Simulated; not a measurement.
# WF+ (quintet): PBE, r2SCAN, PBE0, B3LYP, wB97M-V, B2PLYP, RPA-PBE over vertical gaps between states, def2-TZVPP

How well do these functionals follow the top wave-function level for WF+ (quintet) over vertical gaps between states?

Program: an electronic-structure code, Gaussian basis. Level of theory: def2-TZVPP, all electrons in the functionals, frozen cores in the correlation of double hybrids and RPA. These are calculated values, not measurements.

The runs, in order: PBE, r2SCAN, PBE0, B3LYP, wB97M-V, B2PLYP, RPA-PBE, at charge 1, quintet; charge 1, triplet; charge 1, septet.

7 further runs of the same task are left out: 4 for a known fault of the program, 3 set aside as unsound or not needed.

### 1 The system

The geometry is a PBE0/def2-TZVP stationary point (not a proven minimum). No spin-orbit coupling is included. Elements past krypton take def2 core potentials.

2 atoms, charge 1, spin multiplicity 5.

Atoms are counted from 1 here; the program's logs count them from 0.

Bond lengths: W1–F2 1.786 Å.

No dispersion term is added; wB97M-V holds VV10 nonlocal correlation. B3LYP takes the VWN-RPA correlation.

The geometry shown and the zero of energy belong to the point charge 1, quintet. The yardstick, UCCSD(T), and other wave-function levels (R restricted, U unrestricted, valence and pair active spaces) come from earlier runs.

### 2 PBE, charge 1, quintet

in.yaml

```yaml
crystal:
  periodic: [false, false, false]
  atoms:
    - {symbol: W, position_ang: [0.000000, 0.000000, 0.000000]}
    - {symbol: F, position_ang: [0.000000, 0.000000, 1.786200]}
basis:
  gaussian: {orbitals: def2-TZVPP}
total_charge: 1
magnetization: {spin_polarized: true, initial_magnetization: 4}
hamiltonian: {xc: {name: PBE}}
output: {orbitals: {seedname: orbitals}}
```

Started as:

```sh
$ dft run in.yaml --threads 1 --pin off --events-out ev --progress --plain --max-ram 4096MiB --backend cpu
```

Standard output:

```text
Functional definition: PBE
  name "PBE"
  cite "Perdew, Burke & Ernzerhof, Phys. Rev. Lett. 77, 3865 (1996) doi:10.1103/PhysRevLett.77.3865"
  parent pbe
  parameter kappa = 0.804
  parameter beta = 0.06672455060314922
  exchange = pbe_x(kappa = kappa, mu = beta*pi^2/3)
  correlation = pbe_c(beta = beta)
491 factors; their error is unknown
mean field evaluation 1: about -4514.2670 eV, gradient 7.5e1 eV
mean field evaluation 2: about -4209.0129 eV, gradient 1.9e2 eV
mean field evaluation 4: about -4530.6704 eV, gradient 1.6e1 eV
mean field evaluation 8: about -4531.9072 eV, gradient 1.7e-1 eV
mean field evaluation 16: about -4531.9027 eV, gradient 3.7e-5 eV
mean field evaluation 32: about -4530.9487 eV, gradient 2.3e-4 eV
mean field evaluation 64: about -4530.9443 eV, gradient 7.8e-2 eV
mean field evaluation 96: about -4531.7032 eV, gradient 1.1e0 eV
mean field -4531.90271306 eV, -166.5443528709 hartree, gradient 3.5e-5 eV, S^2 6.009969; 10 other end points of the search recorded, 0 dependent functions left out
reference -4531.90275056 eV, -166.5443542489 hartree; 13, 9 occupied and 74, 78 virtual orbitals, 491 factors
Total energy: -4531.90275056 eV, -166.5443542489 hartree
```

It took 9 s on 1 thread of AMD EPYC 7R13, shared host; peak memory 0.28 GiB.

From the report: ⟨S²⟩ of the determinant 6.010 (pure quintet: 6.00).

### 3 PBE, charge 1, triplet

in.yaml: that of step 2 with these lines changed.

```diff
@@ -8,3 +8,3 @@
 total_charge: 1
-magnetization: {spin_polarized: true, initial_magnetization: 4}
+magnetization: {spin_polarized: true, initial_magnetization: 2}
 hamiltonian: {xc: {name: PBE}}
```

The command is unchanged.

Standard output (excerpt; [...] marks lines left out):

```text
Functional definition: PBE
  name "PBE"
  cite "Perdew, Burke & Ernzerhof, Phys. Rev. Lett. 77, 3865 (1996) doi:10.1103/PhysRevLett.77.3865"
  parent pbe
[...]
491 factors; their error is unknown
[...]
mean field -4531.10454183 eV, -166.5150206193 hartree, gradient 1.0e-5 eV, S^2 2.971412; 7 other end points of the search recorded, 0 dependent functions left out
reference -4531.10457570 eV, -166.5150218642 hartree; 12, 10 occupied and 75, 77 virtual orbitals, 491 factors
Total energy: -4531.10457570 eV, -166.5150218642 hartree
```

Wall time 17 s (1 thread of AMD EPYC 7R13, shared host); peak memory 0.28 GiB.

From the report: ⟨S²⟩ of the determinant 2.971 (pure triplet: 2.00). The determinant is far from a pure spin state, so its energy mixes those of several spin states (harmless only where they are near-degenerate, as at dissociation).

From charge 1, quintet: +0.798 eV.

### 4 PBE, charge 1, septet

in.yaml: that of step 3 with these lines changed.

```diff
@@ -8,3 +8,3 @@
 total_charge: 1
-magnetization: {spin_polarized: true, initial_magnetization: 2}
+magnetization: {spin_polarized: true, initial_magnetization: 6}
 hamiltonian: {xc: {name: PBE}}
```

Same command.

Standard output:

```text
Functional definition: PBE
  name "PBE"
  cite "Perdew, Burke & Ernzerhof, Phys. Rev. Lett. 77, 3865 (1996) doi:10.1103/PhysRevLett.77.3865"
  parent pbe
  parameter kappa = 0.804
  parameter beta = 0.06672455060314922
  exchange = pbe_x(kappa = kappa, mu = beta*pi^2/3)
  correlation = pbe_c(beta = beta)
491 factors; their error is unknown
mean field evaluation 1: about -4519.0769 eV, gradient 4.2e1 eV
mean field evaluation 2: about -4514.4616 eV, gradient 5.6e1 eV
mean field evaluation 4: about -4524.9563 eV, gradient 3.4e0 eV
mean field evaluation 8: about -4525.0004 eV, gradient 5.7e-2 eV
mean field evaluation 16: about -4523.8760 eV, gradient 1.2e1 eV
mean field evaluation 32: about -4524.2458 eV, gradient 1.4e0 eV
mean field -4525.00041658 eV, -166.2906981540 hartree, gradient 1.0e-5 eV, S^2 12.002248; 8 other end points of the search recorded, 0 dependent functions left out
reference -4525.00046142 eV, -166.2906998016 hartree; 14, 8 occupied and 73, 79 virtual orbitals, 491 factors
Total energy: -4525.00046142 eV, -166.2906998016 hartree
```

Run time: 4.5 s. Hardware: 1 thread of AMD EPYC 7R13, shared host; peak memory 0.28 GiB.

From the report: ⟨S²⟩ of the determinant 12.002 (pure septet: 12.00).

From charge 1, quintet: +6.902 eV.

### 5 r2SCAN, charge 1, quintet

in.yaml

```yaml
crystal:
  periodic: [false, false, false]
  atoms:
    - {symbol: W, position_ang: [0.000000, 0.000000, 0.000000]}
    - {symbol: F, position_ang: [0.000000, 0.000000, 1.786200]}
basis:
  gaussian: {orbitals: def2-TZVPP}
total_charge: 1
magnetization: {spin_polarized: true, initial_magnetization: 4}
hamiltonian: {xc: {name: r2SCAN}}
output: {forces: true}
```

Same command.

Standard output (excerpt; [...] marks lines left out):

```text
Functional definition: r2SCAN
  name "r2SCAN"
  cite "Furness, Kaplan, Ning, Perdew & Sun, J. Phys. Chem. Lett. 11, 8208 (2020) doi:10.1021/acs.jpclett.0c02405"
  cite "Furness, Kaplan, Ning, Perdew & Sun, J. Phys. Chem. Lett. 11, 9248 (2020) doi:10.1021/acs.jpclett.0c03077"
  parent r2scan
[...]
491 factors; their error is unknown
[...]
mean field -4533.57961701 eV, -166.6059779546 hartree, gradient 7.6e-6 eV, S^2 6.013506; 14 other end points of the search recorded, 0 dependent functions left out
[...]
reference -4533.57963003 eV, -166.6059784330 hartree; 13, 9 occupied and 74, 78 virtual orbitals, 491 factors
Total energy: -4533.57963003 eV, -166.6059784330 hartree
Atom 0 at     0.000000     0.000000     0.000000 Å, force     0.000000    -0.000000    -0.161492 eV/Å
Atom 1 at     0.000000     0.000000     1.786200 Å, force    -0.000000     0.000000     0.161492 eV/Å
Dipole moment:    -0.000000     0.000000    -0.623268 e Å
```

Wall time 23 s (1 thread of AMD EPYC 7R13, shared host); peak memory 0.28 GiB.

From the report: ⟨S²⟩ of the determinant 6.014 (pure quintet: 6.00).

### 6 r2SCAN, charge 1, triplet

in.yaml: that of step 5 with these lines changed.

```diff
@@ -8,4 +8,3 @@
 total_charge: 1
-magnetization: {spin_polarized: true, initial_magnetization: 4}
+magnetization: {spin_polarized: true, initial_magnetization: 2}
 hamiltonian: {xc: {name: r2SCAN}}
-output: {forces: true}
```

The command is unchanged.

Standard output (excerpt; [...] marks lines left out):

```text
Functional definition: r2SCAN
  name "r2SCAN"
  cite "Furness, Kaplan, Ning, Perdew & Sun, J. Phys. Chem. Lett. 11, 8208 (2020) doi:10.1021/acs.jpclett.0c02405"
  cite "Furness, Kaplan, Ning, Perdew & Sun, J. Phys. Chem. Lett. 11, 9248 (2020) doi:10.1021/acs.jpclett.0c03077"
  parent r2scan
[...]
491 factors; their error is unknown
[...]
mean field -4532.74683379 eV, -166.5753737356 hartree, gradient 2.5e-5 eV, S^2 2.983931; 21 other end points of the search recorded, 0 dependent functions left out
reference -4532.74684651 eV, -166.5753742029 hartree; 12, 10 occupied and 75, 77 virtual orbitals, 491 factors
Total energy: -4532.74684651 eV, -166.5753742029 hartree
```

It took 57 s on 1 thread of AMD EPYC 7R13, shared host; peak memory 0.28 GiB.

From the report: ⟨S²⟩ of the determinant 2.984 (pure triplet: 2.00). The determinant is far from a pure spin state, so its energy mixes those of several spin states (harmless only where they are near-degenerate, as at dissociation).

From charge 1, quintet: +0.833 eV.

### 7 r2SCAN, charge 1, septet

in.yaml: that of step 6 with these lines changed.

```diff
@@ -8,3 +8,3 @@
 total_charge: 1
-magnetization: {spin_polarized: true, initial_magnetization: 2}
+magnetization: {spin_polarized: true, initial_magnetization: 6}
 hamiltonian: {xc: {name: r2SCAN}}
```

The command is unchanged.

Standard output:

```text
Functional definition: r2SCAN
  name "r2SCAN"
  cite "Furness, Kaplan, Ning, Perdew & Sun, J. Phys. Chem. Lett. 11, 8208 (2020) doi:10.1021/acs.jpclett.0c02405"
  cite "Furness, Kaplan, Ning, Perdew & Sun, J. Phys. Chem. Lett. 11, 9248 (2020) doi:10.1021/acs.jpclett.0c03077"
  parent r2scan
  parameter k0 = 0.174
  parameter k1 = 0.065
  parameter a1 = 4.9479
  exchange = r2scan_x(k0 = k0, k1 = k1, a1 = a1)
  correlation = r2scan_c
491 factors; their error is unknown
mean field evaluation 1: about -4522.2816 eV, gradient 3.8e1 eV
mean field evaluation 2: about -4522.0451 eV, gradient 4.0e1 eV
mean field evaluation 4: about -4527.0790 eV, gradient 2.2e0 eV
mean field evaluation 8: about -4527.1010 eV, gradient 2.6e-2 eV
mean field evaluation 16: about -4526.5397 eV, gradient 9.1e0 eV
mean field -4527.09616085 eV, -166.3677153352 hartree, gradient 2.7e-5 eV, S^2 12.004660; 1 other end points of the search recorded, 0 dependent functions left out
reference -4527.09617698 eV, -166.3677159279 hartree; 14, 8 occupied and 73, 79 virtual orbitals, 491 factors
Total energy: -4527.09617698 eV, -166.3677159279 hartree
```

Run time: 4.1 s. Hardware: 1 thread of AMD EPYC 7R13, shared host; peak memory 0.28 GiB.

From the report: ⟨S²⟩ of the determinant 12.005 (pure septet: 12.00).

From charge 1, quintet: +6.483 eV.

### 8 PBE0, charge 1, quintet

in.yaml: that of step 7 with these lines changed.

```diff
@@ -8,3 +8,4 @@
 total_charge: 1
-magnetization: {spin_polarized: true, initial_magnetization: 6}
-hamiltonian: {xc: {name: r2SCAN}}
+magnetization: {spin_polarized: true, initial_magnetization: 4}
+hamiltonian: {xc: {name: PBE0}}
+output: {forces: true, orbitals: {seedname: orbitals}}
```

Same command.

Standard output (excerpt; [...] marks lines left out):

```text
Functional definition: PBE0
  name "PBE0"
  cite "Adamo & Barone, J. Chem. Phys. 110, 6158 (1999) doi:10.1063/1.478522"
  cite "Perdew, Burke & Ernzerhof, Phys. Rev. Lett. 77, 3865 (1996) doi:10.1103/PhysRevLett.77.3865"
  parent pbe
[...]
556 factors; their error is unknown
[...]
mean field -4530.68662111 eV, -166.4996623161 hartree, gradient 1.9e-5 eV, S^2 6.009789; 5 other end points of the search recorded, 0 dependent functions left out
[...]
reference -4530.68664878 eV, -166.4996633328 hartree; 13, 9 occupied and 74, 78 virtual orbitals, 556 factors
Total energy: -4530.68664878 eV, -166.4996633328 hartree
Atom 0 at     0.000000     0.000000     0.000000 Å, force    -0.000000     0.000000     0.103214 eV/Å
Atom 1 at     0.000000     0.000000     1.786200 Å, force     0.000000    -0.000000    -0.103214 eV/Å
Dipole moment:    -0.000000     0.000000    -0.668265 e Å
```

Wall time 7 s (1 thread of AMD EPYC 7R13, shared host); peak memory 0.28 GiB.

From the report: ⟨S²⟩ of the determinant 6.010 (pure quintet: 6.00).

Orbitals, density, ELF and potential are computed afterwards from the orbital file.

Frontier orbitals at PBE0/def2-TZVPP (alpha spin), with the share of their density that lies nearest to each atom:

```tsv
orbital	energy (eV)	lies on
HOMO	-13.58	W1 82 %; F2 18 %
LUMO	-10.64	W1 84 %; F2 16 %
```

ELF in a plane through or near 2 of the atoms.

Ten even steps from '0' (0.00) to '9' (0.84):
```
0000000000000000000000000000
0000000011110000000000000000
0000000123321000000000000000
0000000134432100000000000000
0000000134442100000000000000
0000000124542101232210000000
0000000025652114666531000000
0000000148984127999852100000
0000000488887338999973200000
0000001794028448525984200000
0000001794028448425984200000
0000000488887338999973200000
0000000148984127999752100000
0000000025652114666531000000
0000000124542111232210000000
0000000134442100000000000000
0000000134432100000000000000
0000000123321000000000000000
0000000011110000000000000000
0000000000000000000000000000
```
The map spans 7.0 Å across and 5.2 Å up, centred on the molecule. Atoms in the plane (x, y in Å): W1 (-0.9, 0.0), F2 (0.9, 0.0).

log10 of the density (e/Å³) in the same plane.

Ten even steps from '0' (-4.0) to '9' (1.2):
```
0000011222222211100000000000
0000122233333222111000000000
0001223344444333222110000000
0012233445554444333321100000
0112334455555444443332210000
0112344556665555555443210000
0122344567776666666554321000
0122345678887767777664431000
1123456789988778898865432000
1123456788688878999875532100
1123456788588878999875532100
1123456788888778898865432000
0122345678887767777764431000
0122344567776666666554321000
0112344556666555555443210000
0112334455555444443332110000
0012233445554444333321100000
0001223344444333222210000000
0000122233333222111000000000
0000011222222111000000000000
```
The map spans 7.0 Å across and 5.2 Å up, centred on the molecule. Atoms in the plane (x, y in Å): W1 (-0.9, 0.0), F2 (0.9, 0.0).

On the surface of density 0.002 e/bohr³ the electrostatic potential runs from 3.80 V near F2 to 12.90 V near W1.

The spin density lies nearest to W1 93 %; F2 7 %.

### 9 PBE0, charge 1, triplet

in.yaml: that of step 8 with these lines changed.

```diff
@@ -8,4 +8,4 @@
 total_charge: 1
-magnetization: {spin_polarized: true, initial_magnetization: 4}
+magnetization: {spin_polarized: true, initial_magnetization: 2}
 hamiltonian: {xc: {name: PBE0}}
-output: {forces: true, orbitals: {seedname: orbitals}}
+output: {orbitals: {seedname: orbitals}}
```

Same command.

Standard output (excerpt; [...] marks lines left out):

```text
Functional definition: PBE0
  name "PBE0"
  cite "Adamo & Barone, J. Chem. Phys. 110, 6158 (1999) doi:10.1063/1.478522"
  cite "Perdew, Burke & Ernzerhof, Phys. Rev. Lett. 77, 3865 (1996) doi:10.1103/PhysRevLett.77.3865"
  parent pbe
[...]
556 factors; their error is unknown
[...]
mean field -4529.79872837 eV, -166.4670328598 hartree, gradient 4.8e-6 eV, S^2 2.988924; 10 other end points of the search recorded, 0 dependent functions left out
reference -4529.79875340 eV, -166.4670337795 hartree; 12, 10 occupied and 75, 77 virtual orbitals, 556 factors
Total energy: -4529.79875340 eV, -166.4670337795 hartree
```

Run time: 14 s. Hardware: 1 thread of AMD EPYC 7R13, shared host; peak memory 0.28 GiB.

From the report: ⟨S²⟩ of the determinant 2.989 (pure triplet: 2.00). The determinant is far from a pure spin state, so its energy mixes those of several spin states (harmless only where they are near-degenerate, as at dissociation).

From charge 1, quintet: +0.888 eV.

The fields below are evaluated on a grid from the run's orbitals.

Frontier orbitals at PBE0/def2-TZVPP (alpha spin), with the share of their density that lies nearest to each atom:

```tsv
orbital	energy (eV)	lies on
HOMO-1	-13.93	W1 94 %; F2 6 %
HOMO	-13.62	W1 82 %; F2 18 %
LUMO	-10.32	W1 85 %; F2 15 %
```

ELF in a plane through or near 2 of the atoms.

Ten even steps from ' ' (0.00) to '@' (0.86):
```
                                                        
            ..........                                  
        ..::----::::::....                              
      ..--========--::::....                            
      ..--++++++==--::::::..                            
      ::==++++++==--::::::........::--::..              
      ::--====++========--::..::++****++--..            
        ..::--++######%%**::::++%%@@@@%%**::..          
          ..::**@@%%##%%%%==--##@@@@@@@@##--::          
            ..##@@==  ::%%====%%++::++@@%%==::          
            ..##@@==  ::%%====%%==..++@@%%==::          
          ..::**@@%%##@@%%==--%%@@@@@@@@##--::          
        ..::--++########**::::++%%@@@@%%++::..          
      ::--====++++======--::..::++****++--..            
      ::==++++++==--::::::........::::::..              
      ..--++++++==--::::::....                          
      ..--======----::::....                            
        ..::----::::::....                              
            ..........                                  
                                                        
```
The map spans 7.0 Å across and 5.2 Å up, centred on the molecule. Atoms in the plane (x, y in Å): W1 (-0.9, 0.0), F2 (0.9, 0.0).

On the surface of density 0.002 e/bohr³ the electrostatic potential runs from 3.85 V near F2 to 13.05 V near W1.

The spin density lies nearest to W1 93 %; F2 7 %.

### 10 PBE0, charge 1, septet

in.yaml: that of step 9 with these lines changed.

```diff
@@ -8,3 +8,3 @@
 total_charge: 1
-magnetization: {spin_polarized: true, initial_magnetization: 2}
+magnetization: {spin_polarized: true, initial_magnetization: 6}
 hamiltonian: {xc: {name: PBE0}}
```

Same command.

Standard output:

```text
Functional definition: PBE0
  name "PBE0"
  cite "Adamo & Barone, J. Chem. Phys. 110, 6158 (1999) doi:10.1063/1.478522"
  cite "Perdew, Burke & Ernzerhof, Phys. Rev. Lett. 77, 3865 (1996) doi:10.1103/PhysRevLett.77.3865"
  parent pbe
  parameter a = 0.25
  parameter kappa = 0.804
  parameter beta = 0.06672455060314922
  exchange = (1 - a)*pbe_x(kappa = kappa, mu = beta*pi^2/3) + a*exact_x
  correlation = pbe_c(beta = beta)
556 factors; their error is unknown
mean field evaluation 1: about -4520.9146 eV, gradient 3.3e1 eV
mean field evaluation 2: about -4521.6941 eV, gradient 3.0e1 eV
mean field evaluation 4: about -4524.2850 eV, gradient 1.2e0 eV
mean field evaluation 8: about -4524.3161 eV, gradient 1.4e-2 eV
mean field evaluation 16: about -4524.1290 eV, gradient 1.2e0 eV
mean field -4524.31606238 eV, -166.2655486009 hartree, gradient 4.3e-5 eV, S^2 12.003240; 1 other end points of the search recorded, 0 dependent functions left out
reference -4524.31609616 eV, -166.2655498424 hartree; 14, 8 occupied and 73, 79 virtual orbitals, 556 factors
Total energy: -4524.31609616 eV, -166.2655498424 hartree
```

Wall time 3.6 s (1 thread of AMD EPYC 7R13, shared host); peak memory 0.28 GiB.

From the report: ⟨S²⟩ of the determinant 12.003 (pure septet: 12.00).

From charge 1, quintet: +6.371 eV.

### 11 B3LYP, charge 1, quintet

in.yaml

```yaml
crystal:
  periodic: [false, false, false]
  atoms:
    - {symbol: W, position_ang: [0.000000, 0.000000, 0.000000]}
    - {symbol: F, position_ang: [0.000000, 0.000000, 1.786200]}
basis:
  gaussian: {orbitals: def2-TZVPP}
total_charge: 1
magnetization: {spin_polarized: true, initial_magnetization: 4}
hamiltonian: {xc: {name: B3LYP}}
```

The command is unchanged.

Standard output (excerpt; [...] marks lines left out):

```text
Functional definition: B3LYP
  name "B3LYP"
  cite "Stephens, Devlin, Chabalowski & Frisch, J. Phys. Chem. 98, 11623 (1994) doi:10.1021/j100096a001"
  cite "Becke, Phys. Rev. A 38, 3098 (1988) doi:10.1103/PhysRevA.38.3098"
  cite "Lee, Yang & Parr, Phys. Rev. B 37, 785 (1988) doi:10.1103/PhysRevB.37.785"
  cite "Vosko, Wilk & Nusair, Can. J. Phys. 58, 1200 (1980) doi:10.1139/p80-159"
[...]
536 factors; their error is unknown
[...]
mean field -4533.95933402 eV, -166.6199322973 hartree, gradient 4.7e-6 eV, S^2 6.005790; 8 other end points of the search recorded, 0 dependent functions left out
reference -4533.95951067 eV, -166.6199387888 hartree; 13, 9 occupied and 74, 78 virtual orbitals, 536 factors
Total energy: -4533.95951067 eV, -166.6199387888 hartree
```

Wall time 7.5 s (1 thread of AMD EPYC 7R13, shared host); peak memory 0.28 GiB.

From the report: ⟨S²⟩ of the determinant 6.006 (pure quintet: 6.00).

### 12 B3LYP, charge 1, triplet

in.yaml: that of step 11 with these lines changed.

```diff
@@ -8,3 +8,3 @@
 total_charge: 1
-magnetization: {spin_polarized: true, initial_magnetization: 4}
+magnetization: {spin_polarized: true, initial_magnetization: 2}
 hamiltonian: {xc: {name: B3LYP}}
```

The command is unchanged.

Standard output (excerpt; [...] marks lines left out):

```text
Functional definition: B3LYP
  name "B3LYP"
  cite "Stephens, Devlin, Chabalowski & Frisch, J. Phys. Chem. 98, 11623 (1994) doi:10.1021/j100096a001"
  cite "Becke, Phys. Rev. A 38, 3098 (1988) doi:10.1103/PhysRevA.38.3098"
  cite "Lee, Yang & Parr, Phys. Rev. B 37, 785 (1988) doi:10.1103/PhysRevB.37.785"
  cite "Vosko, Wilk & Nusair, Can. J. Phys. 58, 1200 (1980) doi:10.1139/p80-159"
[...]
536 factors; their error is unknown
[...]
mean field -4533.26776126 eV, -166.5945174672 hartree, gradient 2.1e-6 eV, S^2 2.971541; 16 other end points of the search recorded, 0 dependent functions left out
reference -4533.26793625 eV, -166.5945238978 hartree; 12, 10 occupied and 75, 77 virtual orbitals, 536 factors
Total energy: -4533.26793625 eV, -166.5945238978 hartree
```

Run time: 34 s. Hardware: 1 thread of AMD EPYC 7R13, shared host; peak memory 0.28 GiB.

From the report: ⟨S²⟩ of the determinant 2.972 (pure triplet: 2.00). The determinant is far from a pure spin state, so its energy mixes those of several spin states (harmless only where they are near-degenerate, as at dissociation).

From charge 1, quintet: +0.692 eV.

(Part 1 of 2 ends here.)
